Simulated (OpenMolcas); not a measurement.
# Au⁶⁺ among point charges: CASSCF and CASPT2 levels and susceptibility

How does a field of 2 point charges split the states of Au⁶⁺, and what χT follows?

Program: OpenMolcas 26.06. Level of theory: state-averaged CASSCF and CASPT2, spin-orbit coupling by RASSI with atomic mean-field integrals. These are calculated values, not measurements, unless marked.

## (1) What is computed

```
Species                           : Au⁶⁺ (gold, Z = 79, 73 electrons)
Basis                             : ANO-RCC-VDZP [7s6p4d2f], 59 functions
Scalar Hamiltonian                : DKH2, point nucleus
Inactive shells                   : 1s 2s 2p 3s 3p 3d 4s 4p 4d 4f 5s 5p
Active space                      : 5 electrons in 5 orbitals (5d)
Some configurations of this space : 5d⁵
Orbitals                          : optimised for each spin and parity, averaged over all roots
```

Outer shells as boxes (Hund's rule):

5d5
```
5d [↑ ][↑ ][↑ ][↑ ][↑ ]
```

The ion sits among 2 point charges of -1 e arranged as a linear pair (D∞h), 2.06 Å from the ion.

The work runs as a chain of OpenMolcas steps in one folder; each step below is one input file. Labels, J, g values, rates, χT and fits are worked out afterwards by a script from the matrices that RASSI stores. The input lists half of the charges; inversion (Group=XYZ) makes the rest.

## (2) GATEWAY and SEWARD: basis and integrals

File a.inp:

```
&GATEWAY
Coord
1

Au 0.0 0.0 0.0
Basis=ANO-RCC-VDZP
Group=XYZ
NoMove
AngMom=0.0 0.0 0.0
AMFI
XField
1 Angstrom 0
0.000000 0.000000 2.060000 -1.000000
&SEWARD
```

The run is started by

```
OMP_NUM_THREADS=1 MOLCAS_MEM=1689 MOLCAS_PROJECT=a pymolcas a.inp > a.log
```

The program printed:

```text
Basis set label: AU.ANO-RCC...7S6P4D2F.

      Electronic valence basis set:
      ------------------
      Associated Effective Charge  79.000000 au
      Associated Actual Charge     79.000000 au
      Nuclear Model: Point charge

      Shell  nPrim  nBasis  Cartesian Spherical Contaminant
         s      24       7        X
         p      21       6        X
         d      15       4                 X
         f      11       2                 X
                  Relativistic Douglas-Kroll-Hess integrals:
                    - DKH order of Hamiltonian: 2
                    - DKH order of Properties : 0
                  Atomic mean-field integrals
```

## (3) CASSCF: sextets of even parity, 1 root

File a.inp:

```
&RASSCF
FileOrb=start.orb
Symmetry=1
Spin=6
nActEl=5 0 0
Inactive=15 19
Ras2=5 0
CIRoot=1 1 1
SDav=1
CIMx=300
Iter=120 100
PrWF=0.3
OrbListing=Nothing
MaxOrb=0
>>> COPY $Project.JobIph JOB001
```

start.orb holds the contracted functions of the basis, ordered by shell, or the orbitals of the step before.

The program printed:

```text
Wave function specifications:
      -----------------------------

      Number of closed shell electrons          68
      Number of electrons in active shells       5
      Max number of holes in RAS1 space          0
      Max nr of electrons in RAS3 space          0
      Number of inactive orbitals               34
      Number of active orbitals                  5
      Number of secondary orbitals              20
      Spin quantum number                      2.5
      State symmetry                             1
Orbital specifications:
      -----------------------

      Symmetry species                           1   2
                                                ag  au
      Frozen orbitals                            0   0
      Inactive orbitals                         15  19
      Active orbitals                            5   0
      RAS1 orbitals                              0   0
      RAS2 orbitals                              5   0
      RAS3 orbitals                              0   0
      Secondary orbitals                         7  13
      Deleted orbitals                           0   0
      Number of basis functions                 27  32
      Number of CSFs                             1
      Number of root(s) required                 1
      Iter CI   SX   CI       RASSCF       Energy    max ROT     max BLB   max BLB  Level Ln srch  Step   QN
          iter iter root      energy       change     param      element    value   shift minimum  type update
 Nr of preliminary CI iterations:   1
      Total energies have been shifted. Add               -18000.00 au
        1   1    8    1  -987.01872710    0.00E+00   2.33E-01*  18  25 1  6.75E-01*  0.00   0.00    SX    NO
        2   1    7    1  -987.99842123   -9.80E-01*  3.82E-02   16  32 2 -1.27E-01*  0.00   0.00    SX    NO
        3   1    6    1  -988.02707723   -2.87E-02*  1.03E-03    8  24 2  1.23E-02*  0.00   0.00    SX    NO
        4   1    6    1  -988.02715776   -8.05E-05*  2.05E-04   17  23 2  1.69E-03*  0.00   0.00    SX    NO
        5   1    5    1  -988.02715963   -1.87E-06*  7.42E-05   10  26 2  3.50E-04*  0.00   0.80    QN   YES
        6   1    4    1  -988.02715979   -1.56E-07* -1.84E-06   17  20 2 -1.36E-05   0.00   1.01    QN   YES
        7   1    2    1  -988.02715979   -1.89E-10   2.06E-07   17  20 2 -1.45E-06   0.00   1.07    QN   YES
      Convergence after  7 iterations
        8   1    2    1  -988.02715979   -1.82E-11   2.06E-07   19  25 2 -6.48E-08   0.00   1.07    QN   YES
      Natural orbitals and occupation numbers for root  1
      sym 1:   1.000000   1.000000   1.000000   1.000000   1.000000
::    RASSCF root number  1 Total energy: -18988.02715979
```

## (4) Reference wave functions, quartets of even parity, 24 roots

File a.inp:

```
&RASSCF
FileOrb=start.orb
Symmetry=1
Spin=4
nActEl=5 0 0
Inactive=15 19
Ras2=5 0
CIRoot=24 24 1
SDav=24
CIMx=300
Iter=120 100
PrWF=0.3
OrbListing=Nothing
MaxOrb=0
>>> COPY $Project.JobIph JOB002
```

The program printed (excerpt; [...] marks lines left out):

```text
[...]
      Number of active orbitals                  5
[...]
      Spin quantum number                      1.5
[...]
      Active orbitals                            5   0
[...]
      Number of CSFs                            24
      Number of root(s) required                24
[...]
      Convergence after  7 iterations
[...]
      Natural orbitals and occupation numbers for root  1
      sym 1:   1.000000   1.000000   0.569842   1.000000   1.430158
      Natural orbitals and occupation numbers for root  2
      sym 1:   1.430158   1.000000   0.569842   1.000000   1.000000
      Natural orbitals and occupation numbers for root  3
      sym 1:   1.219451   0.780549   1.000000   0.780549   1.219451
::    RASSCF root number  1 Total energy: -18987.88846026
::    RASSCF root number  2 Total energy: -18987.88846026
::    RASSCF root number  3 Total energy: -18987.88636123
[...]
::    RASSCF root number 21 Total energy: -18987.77970826
::    RASSCF root number 22 Total energy: -18987.77970826
::    RASSCF root number 23 Total energy: -18987.76966146
::    RASSCF root number 24 Total energy: -18987.76966146
```

## (5) Reference wave functions, doublets of even parity, 75 roots

File a.inp:

```
&RASSCF
FileOrb=start.orb
Symmetry=1
Spin=2
nActEl=5 0 0
Inactive=15 19
Ras2=5 0
CIRoot=75 75 1
SDav=75
CIMx=300
Iter=120 100
PrWF=0.3
OrbListing=Nothing
MaxOrb=0
>>> COPY $Project.JobIph JOB003
```

The program printed (excerpt; [...] marks lines left out):

```text
[...]
      Number of active orbitals                  5
[...]
      Spin quantum number                      0.5
[...]
      Active orbitals                            5   0
[...]
      Number of CSFs                            75
      Number of root(s) required                75
[...]
      Convergence after  6 iterations
[...]
      Natural orbitals and occupation numbers for root  1
      sym 1:   1.142200   0.916254   0.883092   0.916254   1.142200
      Natural orbitals and occupation numbers for root  2
      sym 1:   1.125633   1.028760   0.849352   0.870369   1.125886
      Natural orbitals and occupation numbers for root  3
      sym 1:   1.125633   0.870369   0.849352   1.028760   1.125886
::    RASSCF root number  1 Total energy: -18987.82126260
::    RASSCF root number  2 Total energy: -18987.82110764
::    RASSCF root number  3 Total energy: -18987.82110764
[...]
::    RASSCF root number 27 Total energy: -18987.78702434
::    RASSCF root number 28 Total energy: -18987.78359145
::    RASSCF root number 29 Total energy: -18987.78359145
::    RASSCF root number 30 Total energy: -18987.77903124
```

## (6) RASSI: spin-orbit coupling between the states

File a.inp:

```
&RASSI
NrOfJobIphs=3 1 24 75
1
1 2 3 4 5 6 7 8 9 10 11 12 13 14 15 16 17 18 19 20 21 22 23 24
1 2 3 4 5 6 7 8 9 10 11 12 13 14 15 16 17 18 19 20 21 22 23 24 25 26 27
28 29 30 31 32 33 34 35 36 37 38 39 40 41 42 43 44 45 46 47 48 49 50 51
52 53 54 55 56 57 58 59 60 61 62 63 64 65 66 67 68 69 70 71 72 73 74 75
IphNames
JOB001
JOB002
JOB003
EJob
SpinOrbit
DIPRint=1.0
SOCoupling=1000.0
Subsets=2
Property=9
'ANGMOM' 1 'ANGMOM' 2 'ANGMOM' 3 'MLTPL  1' 1 'MLTPL  1' 2 'MLTPL  1' 3
'AMFI' 1 'AMFI' 2 'AMFI' 3
SOProperty=3
'ANGMOM' 1 'ANGMOM' 2 'ANGMOM' 3
```

The run is started by

```
OMP_NUM_THREADS=1 MOLCAS_MEM=1689 MOLCAS_PROJECT=a pymolcas a.inp > a.log
```

The program printed (excerpt; [...] marks lines left out):

```text
SPIN-FREE ENERGIES:
  (Shifted by EMIN (a.u.) =     -18988.0271597905)
 SF State       Relative EMIN(au)   Rel lowest level(eV)    D:o, cm**(-1)      L_eff
     1             0.0000000000        0.0000000000              0.0000         0.0
     2             0.1386995352        3.7742066247          30441.0294         3.9
     3             0.1386995352        3.7742066247          30441.0294         3.9
     4             0.1407985593        3.8313239810          30901.7119         4.0
     5             0.1407985593        3.8313239810          30901.7119         4.0
     6             0.1430002695        3.8912355669          31384.9314         3.9
     7             0.1430002695        3.8912355669          31384.9314         3.9
     8             0.1459051082        3.9702802550          32022.4698         4.0
     9             0.1464827972        3.9859999720          32149.2579         4.0
    10             0.1464827972        3.9859999720          32149.2579         4.0
[...]
Eigenvalues of complex Hamiltonian:
   -----------------------------------
  (Shifted by EMIN (a.u.) =     -18988.0271597905)
 SO State       Relative EMIN(au)   Rel lowest level(eV)    D:o, cm**(-1)     J-value
     1            -0.0363267494        0.0000000000              0.0000         1.2
     2            -0.0363267494        0.0000000000              0.0000         1.2
     3            -0.0341578384        0.0590190736            476.0209         2.1
     4            -0.0341578384        0.0590190736            476.0209         2.1
     5            -0.0330295728        0.0897207452            723.6466         2.5
     6            -0.0330295728        0.0897207452            723.6466         2.5
     7             0.0522895081        2.4113712087          19449.0204         1.2
     8             0.0522895081        2.4113712087          19449.0204         1.2
     9             0.0661678015        2.7890188113          22494.9538         2.1
    10             0.0661678015        2.7890188113          22494.9538         2.1
    11             0.0768788873        3.0804823052          24845.7654         2.5
[...]
```

Time for these steps: 21 s (1 thread of Arm Neoverse V2, shared host).

Spin-free states, with their symmetry labels:

```
 state  degeneracy  E (cm-1)  free-ion L (%)
6Sigma           1         0         S (100)
4Delta           2     30441          G (88)
  4Phi           2     30902          G (95)
   4Pi           2     31385          G (95)
4Sigma           1     32022         G (100)
4Gamma           2     32149         G (100)
   4Pi           2     34367          P (56)
4Delta           2     37296          D (85)
4Sigma           1     37658         P (100)
4Sigma           1     39587         D (100)
   4Pi           2     42243          D (54)
2Sigma           1     45189          I (97)
   2Pi           2     45223          I (97)
2Gamma           2     45312          I (92)
    2H           2     45328          I (93)
2Delta           2     45336          I (97)
  2Phi           2     45452          I (96)
    2I           2     46168         I (100)
   2Pi           2     50596          D (64)
2Delta           2     50772          D (56)
2Sigma           1     51364          F (85)
2Sigma           1     51744          D (98)
  2Phi           2     51984          F (96)
2Gamma           2     52232          G (54)
```

With spin-orbit coupling:

```tsv
E (cm-1)	Degeneracy	2S+1	g
0.0	2	6	0.00 0.00 9.42
476.0	2	6	0.00 0.00 5.71
723.6	2	6	1.91 5.74 5.74
19449	2	4	0.00 0.00 5.79
22495	2	4	0.00 0.00 3.42
24846	2	4	1.18 2.94 2.94
27482	2	4	0.00 0.00 8.88
28750	2	4	0.00 0.00 3.08
30160	2	4	0.00 0.00 5.75
30689	2	4	0.00 0.00 11.37
31323	2	4	0.00 0.00 8.67
31593	2	4	0.62 3.87 3.87
31726	2	4	0.00 0.00 6.46
32435	2	4	0.00 0.00 4.23
32557	2	4	1.20 6.13 6.13
32753	2	4	0.00 0.00 3.13
32834	2	4	0.00 0.00 13.20
33645	2	4	0.78 2.22 2.22
33881	2	4	0.00 0.00 5.87
34836	2	4	0.00 0.00 3.44
34890	2	4	0.95 1.61 1.61
34997	2	4	0.00 0.00 9.94
35303	2	4	0.00 0.00 4.29
35410	2	4	0.00 0.00 6.71
```

The table of states holds 24 of 58 computed; the rest, higher up, is left out. Principal g values are given for doublets only; a zero marks a field direction without first-order Zeeman splitting.

Powder χT (cm³ K/mol): 2.78 at 2 K, 2.79 at 5 K, 2.81 at 10 K, 2.84 at 20 K, 2.94 at 50 K, 3.10 at 100 K, 3.25 at 150 K, 3.38 at 200 K, 3.49 at 250 K, 3.57 at 300 K.

(Part 1 of 2 ends here.)
